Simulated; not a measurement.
**The first electron to leave Db¹¹⁺**

Db¹¹⁺ stands in [Hg] 5f11 6p3. From which sub-shell is an electron easiest to take? Each removal is a run of its own. The parent's configuration is the lowest that an earlier search found at this level.

The numbers are computed with a radial shooting solver on a logarithmic mesh, Libxc functionals (scalar-relativistic Kohn-Sham, PBEsol, spin-polarised, spherical densities, finite nucleus; open shells are filled with parallel spins first), except any that are marked as measured or tabulated.

3 further runs of the same task are left out: 3 set aside as unsound or not needed.

### 1 Starting point

* element: dubnium (Z = 105)
* charge: +11
* electrons: 94
* configuration: [Hg] 5f11 6p3
* nuclear rms radius: 5.9599 fm

Outer shells as boxes (Hund's rule):

Db¹¹⁺
```
[Hg] core
5f [↑↓][↑↓][↑↓][↑↓][↑ ][↑ ][↑ ]
6p [↑ ][↑ ][↑ ]
```

In the logs a row gives level, spin channel, occupation and eigenvalue; Etot, Ekin, Encl (electron-nucleus), Eh (Hartree) and Exc are energies, all in hartree; err is the last residual, it the number of iterations.

### 2 The parent, Db¹¹⁺

From an earlier run at this level the parent has E = -39404.389223 hartree and these outer levels (eV):

```csv
level,occupation,energy (eV)
5d up,5,-365.18
5d down,5,-362.08
6s up,1,-255.17
6s down,1,-250.23
5f up,7,-202.21
5f down,4,-198.38
6p up,3,-198.03
6p down,0,-192.89
```

### 3 Remove 6p: [Hg] 5f11 6p2

Settings of this run:

```text
Z 105
configuration [Hg] 5f11 6p2
relativity scalar-relativistic
functional pbe_sol,pbe_sol
spin polarised
nucleus finite rms 5.9599 fm
c 137.035999084
```

Standard output:

```text
1s      1   1.0000       -5945.72609903
2s      1   1.0000       -1179.71440717
2p      1   3.0000        -926.51696386
3s      1   1.0000        -315.81219887
3p      1   3.0000        -247.51060932
3d      1   5.0000        -200.10590386
4s      1   1.0000         -92.17593584
4p      1   3.0000         -69.98959562
4d      1   5.0000         -51.92416491
4f      1   7.0000         -34.26603336
5s      1   1.0000         -27.88660246
5p      1   3.0000         -20.61049275
5d      1   5.0000         -14.19340735
5f      1   7.0000          -8.18121919
6s      1   1.0000         -10.08352873
6p      1   2.0000          -7.93701131
1s      2   1.0000       -5945.71951657
2s      2   1.0000       -1179.70951683
2p      2   3.0000        -926.51046808
3s      2   1.0000        -315.78393700
3p      2   3.0000        -247.48009443
3d      2   5.0000        -200.08050973
4s      2   1.0000         -92.15377226
4p      2   3.0000         -69.96934604
4d      2   5.0000         -51.90169511
4f      2   7.0000         -34.23572608
5s      2   1.0000         -27.80614673
5p      2   3.0000         -20.51554152
5d      2   5.0000         -14.08566970
5f      2   4.0000          -8.05409402
6s      2   1.0000          -9.93013924
6p      2   0.0000          -7.78239383
Etot -39396.789788962895
Ekin 49589.31281879529
Encl -102006.4769467699
Eh 13606.857441036598
Exc -586.4831020248859
err 2.369669766568379e-09
it 15
```

E − E(parent) = 206.79 eV.

### 4 Remove 5f: [Hg] 5f10 6p3

Input: that of step 3 with these lines changed.

```diff
@@ -1,3 +1,3 @@
 Z 105
-configuration [Hg] 5f11 6p2
+configuration [Hg] 5f10 6p3
 relativity scalar-relativistic
```

Standard output:

```text
1s      1   1.0000       -5945.92870328
2s      1   1.0000       -1179.94987196
2p      1   3.0000        -926.75222076
3s      1   1.0000        -316.08358552
3p      1   3.0000        -247.78240280
3d      1   5.0000        -200.37666160
4s      1   1.0000         -92.43563797
4p      1   3.0000         -70.24638001
4d      1   5.0000         -52.18097919
4f      1   7.0000         -34.52858552
5s      1   1.0000         -28.13494430
5p      1   3.0000         -20.84677395
5d      1   5.0000         -14.41263303
5f      1   7.0000          -8.36978490
6s      1   1.0000         -10.21869524
6p      1   3.0000          -8.04364309
1s      2   1.0000       -5945.91858984
2s      2   1.0000       -1179.94254735
2p      2   3.0000        -926.74245581
3s      2   1.0000        -316.04420279
3p      2   3.0000        -247.73990303
3d      2   5.0000        -200.34119900
4s      2   1.0000         -92.40436475
4p      2   3.0000         -70.21765489
4d      2   5.0000         -52.14912894
4f      2   7.0000         -34.48603079
5s      2   1.0000         -28.02226568
5p      2   3.0000         -20.71434023
5d      2   5.0000         -14.26263411
5f      2   3.0000          -8.19327199
6s      2   1.0000         -10.00453493
6p      2   0.0000          -7.82823977
Etot -39396.649983654526
Ekin 49590.20045651996
Encl -101986.21099425512
Eh 13585.52991314129
Exc -586.1693590606602
err 1.8445496585129771e-09
it 15
```

E − E(parent) = 210.60 eV.

### 5 Remove 6s: [Xe] 4f14 5d10 5f11 6s1 6p3

Input: that of step 4 with these lines changed.

```diff
@@ -1,3 +1,3 @@
 Z 105
-configuration [Hg] 5f10 6p3
+configuration [Xe] 4f14 5d10 5f11 6s1 6p3
 relativity scalar-relativistic
```

Standard output:

```text
1s      1   1.0000       -5945.82094448
2s      1   1.0000       -1179.80278833
2p      1   3.0000        -926.60485179
3s      1   1.0000        -315.89982016
3p      1   3.0000        -247.59813290
3d      1   5.0000        -200.19338552
4s      1   1.0000         -92.26538475
4p      1   3.0000         -70.07917083
4d      1   5.0000         -52.01389438
4f      1   7.0000         -34.35549016
5s      1   1.0000         -27.97688758
5p      1   3.0000         -20.69967535
5d      1   5.0000         -14.28231855
5f      1   7.0000          -8.26876547
6s      1   1.0000         -10.16857259
6p      1   3.0000          -8.01188857
1s      2   1.0000       -5945.80519125
2s      2   1.0000       -1179.79283569
2p      2   3.0000        -926.59279100
3s      2   1.0000        -315.86670344
3p      2   3.0000        -247.56271035
3d      2   5.0000        -200.16318846
4s      2   1.0000         -92.23605698
4p      2   3.0000         -70.05108315
4d      2   5.0000         -51.98295658
4f      2   7.0000         -34.31708134
5s      2   1.0000         -27.88209640
5p      2   3.0000         -20.58840492
5d      2   5.0000         -14.14920624
5f      2   4.0000          -8.09567677
6s      2   0.0000          -9.92962557
6p      2   0.0000          -7.76727177
Etot -39394.83502130222
Ekin 49585.20534418958
Encl -101992.80855290912
Eh 13599.269790509694
Exc -586.5016030923739
err 1.1289206021598527e-08
it 14
```

E − E(parent) = 259.98 eV.

### 6 Remove 5d: [Xe] 4f14 5d9 5f11 6s2 6p3

Settings of this run:

```text
Z 105
configuration [Xe] 4f14 5d9 5f11 6s2 6p3
relativity scalar-relativistic
functional pbe_sol,pbe_sol
spin polarised
nucleus finite rms 5.9599 fm
c 137.035999084
```

Standard output:

```text
1s      1   1.0000       -5946.14848604
2s      1   1.0000       -1180.15839824
2p      1   3.0000        -926.96096024
3s      1   1.0000        -316.21960206
3p      1   3.0000        -247.91630936
3d      1   5.0000        -200.51839839
4s      1   1.0000         -92.56376223
4p      1   3.0000         -70.37317063
4d      1   5.0000         -52.30780439
4f      1   7.0000         -34.64896566
5s      1   1.0000         -28.23510303
5p      1   3.0000         -20.93419914
5d      1   5.0000         -14.48622479
5f      1   7.0000          -8.42261697
6s      1   1.0000         -10.24331826
6p      1   3.0000          -8.05971950
1s      2   1.0000       -5946.13791333
2s      2   1.0000       -1180.14019198
2p      2   3.0000        -926.94123147
3s      2   1.0000        -316.18242008
3p      2   3.0000        -247.87641721
3d      2   5.0000        -200.48086001
4s      2   1.0000         -92.52704976
4p      2   3.0000         -70.33922243
4d      2   5.0000         -52.26974381
4f      2   7.0000         -34.60275231
5s      2   1.0000         -28.10875077
5p      2   3.0000         -20.78959765
5d      2   4.0000         -14.32857810
5f      2   4.0000          -8.24661177
6s      2   1.0000         -10.04189351
6p      2   0.0000          -7.85693681
Etot -39390.59064011165
Ekin 49583.773670220515
Encl -101963.48048869369
Eh 13574.99454798254
Exc -585.878369621014
err 1.884777367797001e-09
it 15
```

E − E(parent) = 375.48 eV.

### 7 Results

```csv
case,final configuration,Δ-SCF (eV),−ε of the level emptied (eV)
remove 6p,[Hg] 5f11 6p2,206.79,198.03
remove 5f,[Hg] 5f10 6p3,210.60,198.38
remove 6s,[Xe] 4f14 5d10 5f11 6s1 6p3,259.98,250.23
remove 5d,[Xe] 4f14 5d9 5f11 6s2 6p3,375.48,362.08
```

What this shows: Removal from 6p costs least (206.79 eV), ahead of 5f (210.60 eV). 6p is also the highest occupied level of the parent. NIST lists 221 eV (theoretical); its ground configuration differs from the one found lowest here for the parent and the ion. Open shells are spherical and high-spin; term and fine-structure splittings are not resolved. Spin-orbit splitting is averaged out at the scalar-relativistic level.

Timing: 5 timed runs behind this needed 0.33 to 0.35 s of wall time each (median 0.34 s), on one thread (processor not recorded).
